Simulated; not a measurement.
# ZnSe with one H guest: a line through an energy map, part 2 of 3

One line of a two-coordinate grid on ZnSe with one H guest (9 atoms in the cell, cell charge +1): place of H9 along a1 is varied, at place of H9 along a2 = 0.333.

DFT LDA, scalar-relativistic, plane waves, PAW. Earlier steps stand in the parts before.

## (5) The run at (2/6, 2/6) of the map's two axes

Contents of input.yaml:

```yaml
crystal:
  lattice:
    - [-3.9820046754, -3.9820046754, 0.0]
    - [-3.9820046754, 3.9820046754, 0.0]
    - [3.9820046754, 0.0, -5.2585263399]
  atoms:
    - { symbol: Zn, position: [1.0, 1.0, 1.0] }
    - { symbol: Zn, position: [0.5, 0.5, 1.0] }
    - { symbol: Zn, position: [1.0, 0.5, 1.0] }
    - { symbol: Zn, position: [0.5, 1.0, 1.0] }
    - { symbol: Se, position: [0.1101682683, 0.6101682683, 0.7203365366] }
    - { symbol: Se, position: [0.6101682683, 0.1101682683, 0.7203365366] }
    - { symbol: Se, position: [0.8898317317, 0.8898317317, 0.2796634634] }
    - { symbol: Se, position: [0.3898317317, 0.3898317317, 0.2796634634] }
    - { symbol: H, position: [1.041645934, 0.2083126007, 0.5755407626] }
total_charge: 1
basis:
  ecutwfc: 420
kpoints:
  mp_grid: { grid: [6, 6, 6] }
hamiltonian:
  xc: lda
  pseudopotentials: { kind: paw, paw: { folder: soft_1 } }
scf:
  occupations: { method: gaussian, width: 0.05 }
output:
  forces: true
  stress: true
  eigenvalues: true
  write_density: true
  write_potential: true
  elf: true
  volumetric_format: npy
```

Started as:

```
> dft run input.yaml --threads 4 --pin off --max-ram 8192MiB --backend cpu --events-out ev --progress --plain --runs-dir out
```

Standard output:

```text
[... 42 lines left out ...]
SCF 1 converged in 11 iterations: F = -34544.590344 eV  dr2 = 1.08e-8
SCF converged after 11 iterations
Free energy (F): -34544.590344 eV
Harris-Foulkes:  -34544.590344 eV  (|F-HF|=8.71e-9)
Internal energy: -34544.590344 eV  (E = F + TS)
E sigma→0 (E₀):  -34544.590344 eV
Fermi energy:    8.040062 eV
--- Per-component energies (eV) ---
  E_band       = -1497.073754
  E_kinetic    = 1038.609235
  E_local      = -19042.255758  (includes V_loc(G=0)·N_el)
  E_nonlocal   = 1885.719850
  E_hartree    = 8828.298185
  E_xc         = -650.574541
  E_vxc        = -569.600903  (∫ρ·V_xc dr)
  E_paw        = -15483.308458  (= ΣΔE_a)
  E_vpaw       = -2466.136551  (= ΣTr[D̂ρ^β])
  E_aug_tail   = -0.003073  (compensation charges beyond the density's cutoff)
  E_ewald      = -11136.173796
  E_core_change = 15.098014  (= ΣΔE_core)
  E_smearing   = -0.000000  (= −TS)
  E_closure    = 0.000000  (closes the sum)
  E_deformation_potential = 13.544393  (in the stress; not in F)
  Σ components = -34544.590344   (vs F -34544.590344, Δ=0.00e0)
--- Forces (eV/Å), atoms counted from 1 ---
  atom   1  Zn    -0.10828734     0.29178378    -0.20374519
  atom   2  Zn     0.43750666    -0.09888111    -0.08955561
  atom   3  Zn     0.09482429    -0.42486897    -0.09204442
  atom   4  Zn    -0.28605490     0.11015532    -0.19908862
  atom   5  Se     0.38782197    -0.40849302     0.55272860
  atom   6  Se    -0.09729918     0.09003747    -0.12397674
  atom   7  Se    -0.44228332     0.41520340    -0.99823774
  atom   8  Se     0.07782739    -0.07893708     0.15735231
  atom   9  H     -0.06405608     0.10400055     0.99657668
  max |Σ_I F_I| component: 9.26e-6 eV/Å
--- Stress (GPa, compression-positive) ---
        0.819279       1.672739      -1.355737
        1.672739       0.824034       1.315003
       -1.355736       1.315003      -1.043992
  P = ⅓ Tr σ = 0.1998 GPa (1.998 kbar)
--- Band table (eV; the first three rows and the last of 112) ---
  k-point 0: bands = ["-40.1991", "-40.1744", "-40.1700", "-40.0964", "-40.0927", "-40.0359", "-40.0231", "-40.0178", "-39.9754", "-39.9723", "-39.6340", "-39.6259", "-39.6236", "-39.6000", "-39.5967", "-39.5376", "-39.5297", "-39.5290", "-39.5101", "-39.5062", "-6.5153", "-5.2658", "-5.0612", "-4.7404", "0.0664", "0.1792", "0.2168", "0.2929", "0.3928", "0.4061", "0.5069", "0.6928", "0.7157", "0.8427", "0.8501", "0.8652", "0.8793", "0.8957", "0.9229", "0.9811", "0.9945", "1.0120", "1.0822", "1.3322", "1.8261", "3.0856", "3.1668", "3.3621", "4.0797", "4.1726", "4.4024", "4.7660", "4.8077", "7.0543", "7.4664", "7.6058", "8.4743", "9.2447", "10.0366", "11.4270", "12.4620", "12.7408", "12.8455", "12.9151", "13.1531", "13.4550", "13.7520", "15.8369"]
  k-point 1: bands = ["-40.1991", "-40.1744", "-40.1700", "-40.0964", "-40.0927", "-40.0359", "-40.0231", "-40.0178", "-39.9754", "-39.9723", "-39.6340", "-39.6259", "-39.6236", "-39.6000", "-39.5967", "-39.5376", "-39.5297", "-39.5290", "-39.5101", "-39.5062", "-6.4371", "-5.3359", "-5.0540", "-4.8020", "0.0280", "0.1823", "0.2034", "0.2923", "0.3826", "0.3989", "0.4754", "0.6952", "0.7176", "0.8147", "0.8351", "0.8568", "0.8707", "0.8809", "0.9022", "0.9816", "0.9947", "1.0135", "1.0822", "1.3322", "1.9973", "2.9629", "2.9900", "3.6192", "4.3671", "4.4384", "4.5577", "4.9002", "4.9113", "6.4916", "7.2326", "7.4031", "8.8885", "9.3224", "10.3645", "10.9084", "11.8751", "12.0371", "12.1614", "12.6972", "13.0214", "13.2788", "14.4928", "16.6872"]
  k-point 2: bands = ["-40.1991", "-40.1744", "-40.1700", "-40.0964", "-40.0927", "-40.0359", "-40.0231", "-40.0178", "-39.9754", "-39.9723", "-39.6340", "-39.6259", "-39.6236", "-39.6000", "-39.5967", "-39.5376", "-39.5297", "-39.5290", "-39.5101", "-39.5062", "-6.2176", "-5.5554", "-5.0378", "-4.9086", "-0.0408", "0.1753", "0.1882", "0.2917", "0.3674", "0.3848", "0.4215", "0.7020", "0.7229", "0.7539", "0.8083", "0.8294", "0.8572", "0.8649", "0.8790", "0.9826", "0.9951", "1.0167", "1.0823", "1.3321", "2.2349", "2.7915", "3.0324", "3.9827", "4.7184", "4.8975", "5.0384", "5.1807", "5.2574", "5.7894", "6.6841", "6.9713", "8.8961", "9.5090", "10.5062", "10.7274", "10.8983", "10.9942", "11.4584", "12.3130", "13.2915", "13.8145", "14.4796", "16.2598"]
  k-point 111: bands = ["-40.1991", "-40.1744", "-40.1700", "-40.0964", "-40.0927", "-40.0359", "-40.0231", "-40.0178", "-39.9754", "-39.9723", "-39.6340", "-39.6259", "-39.6236", "-39.6000", "-39.5967", "-39.5376", "-39.5296", "-39.5290", "-39.5101", "-39.5062", "-5.8408", "-5.5962", "-5.1814", "-5.0894", "0.2219", "0.5235", "0.5441", "0.5587", "0.5674", "0.6245", "0.6580", "0.6790", "0.7290", "0.7430", "0.7571", "0.7780", "0.7845", "0.7915", "0.8179", "0.8296", "0.8470", "0.8598", "0.8634", "0.8660", "1.2618", "1.8956", "2.6889", "2.8484", "4.0600", "5.1832", "6.1859", "6.3181", "6.5151", "6.5261", "6.7611", "6.9074", "8.8003", "9.7949", "10.8550", "11.2855", "11.5598", "12.8294", "13.0500", "13.2897", "13.4821", "13.6282", "14.1127", "14.3444"]
```

Wall time 86 s (4 threads of Arm Neoverse N1, shared host); peak memory 1.1 GiB.

Density in a lattice plane of the grid's cell (edges 5.63 and 5.63 Å, at 0.000 of the third edge), which holds Zn.

Values in e/Å³, 12 rows by 12 columns:
```
 6.57  1.58  0.30  0.17  0.30  1.48  6.04  1.48  0.30  0.17  0.30  1.57
 0.42  0.30  0.19  0.16  0.19  0.30  0.41  0.30  0.18  0.16  0.18  0.30
 0.18  0.18  0.16  0.16  0.16  0.18  0.18  0.17  0.15  0.14  0.15  0.17
 0.43  0.31  0.19  0.17  0.19  0.30  0.42  0.30  0.17  0.14  0.17  0.30
 5.79  1.47  0.31  0.18  0.30  1.40  5.34  1.40  0.30  0.16  0.29  1.49
41.91  6.04  0.41  0.18  0.43  5.34 37.79  5.34  0.43  0.18  0.41  6.04
 5.79  1.48  0.30  0.18  0.31  1.38  5.34  1.40  0.31  0.18  0.30  1.48
 0.43  0.31  0.19  0.17  0.19  0.31  0.43  0.31  0.19  0.17  0.19  0.31
 0.18  0.18  0.17  0.16  0.17  0.18  0.18  0.18  0.16  0.16  0.16  0.18
 0.42  0.30  0.19  0.17  0.19  0.30  0.41  0.31  0.19  0.17  0.19  0.30
 6.57  1.58  0.31  0.18  0.31  1.48  6.04  1.47  0.31  0.18  0.30  1.58
46.47  6.57  0.42  0.18  0.44  5.79 41.89  5.79  0.43  0.18  0.42  6.57
```
Columns run along the first of these edges and rows up along the second, over one cell in 12 and 12 even steps from the bottom left corner. Atoms in the plane (fractional): Zn at (0.00, 0.00), Zn at (0.50, 0.50), Zn at (0.00, 0.50), Zn at (0.50, 0.00).

ELF in the same plane.

Values, 12 rows by 12 columns:
```
0.02 0.09 0.17 0.23 0.17 0.09 0.02 0.09 0.18 0.24 0.17 0.09
0.16 0.17 0.25 0.29 0.25 0.17 0.16 0.17 0.24 0.28 0.25 0.17
0.21 0.26 0.34 0.36 0.34 0.26 0.21 0.23 0.25 0.25 0.25 0.23
0.16 0.18 0.28 0.34 0.28 0.18 0.16 0.17 0.20 0.21 0.20 0.17
0.02 0.09 0.18 0.25 0.18 0.09 0.02 0.09 0.17 0.20 0.17 0.09
0.00 0.02 0.16 0.21 0.17 0.02 0.00 0.02 0.17 0.22 0.17 0.02
0.02 0.09 0.18 0.26 0.18 0.09 0.02 0.09 0.19 0.29 0.18 0.09
0.17 0.18 0.27 0.34 0.27 0.18 0.17 0.18 0.28 0.35 0.28 0.18
0.21 0.26 0.33 0.36 0.33 0.26 0.21 0.25 0.33 0.36 0.33 0.25
0.16 0.18 0.29 0.35 0.28 0.18 0.16 0.17 0.27 0.33 0.27 0.18
0.02 0.09 0.18 0.29 0.19 0.09 0.02 0.09 0.18 0.26 0.18 0.09
0.00 0.02 0.16 0.22 0.17 0.02 0.00 0.02 0.16 0.21 0.16 0.02
```
Columns run along the first of these edges and rows up along the second, over one cell in 12 and 12 even steps from the bottom left corner. Atoms in the plane (fractional): Zn at (0.00, 0.00), Zn at (0.50, 0.50), Zn at (0.00, 0.50), Zn at (0.50, 0.00).

Both are smooth fields of the valence electrons: close to the nuclei they are not physical.

Outside the cores ELF peaks at 0.99 at H; 0.87 beside Se, off the lines to its neighbours, 0.9 Å from Se; 0.80 on the Se–Zn line, 0.9 Å from Se.

[end of part 2 of 3]
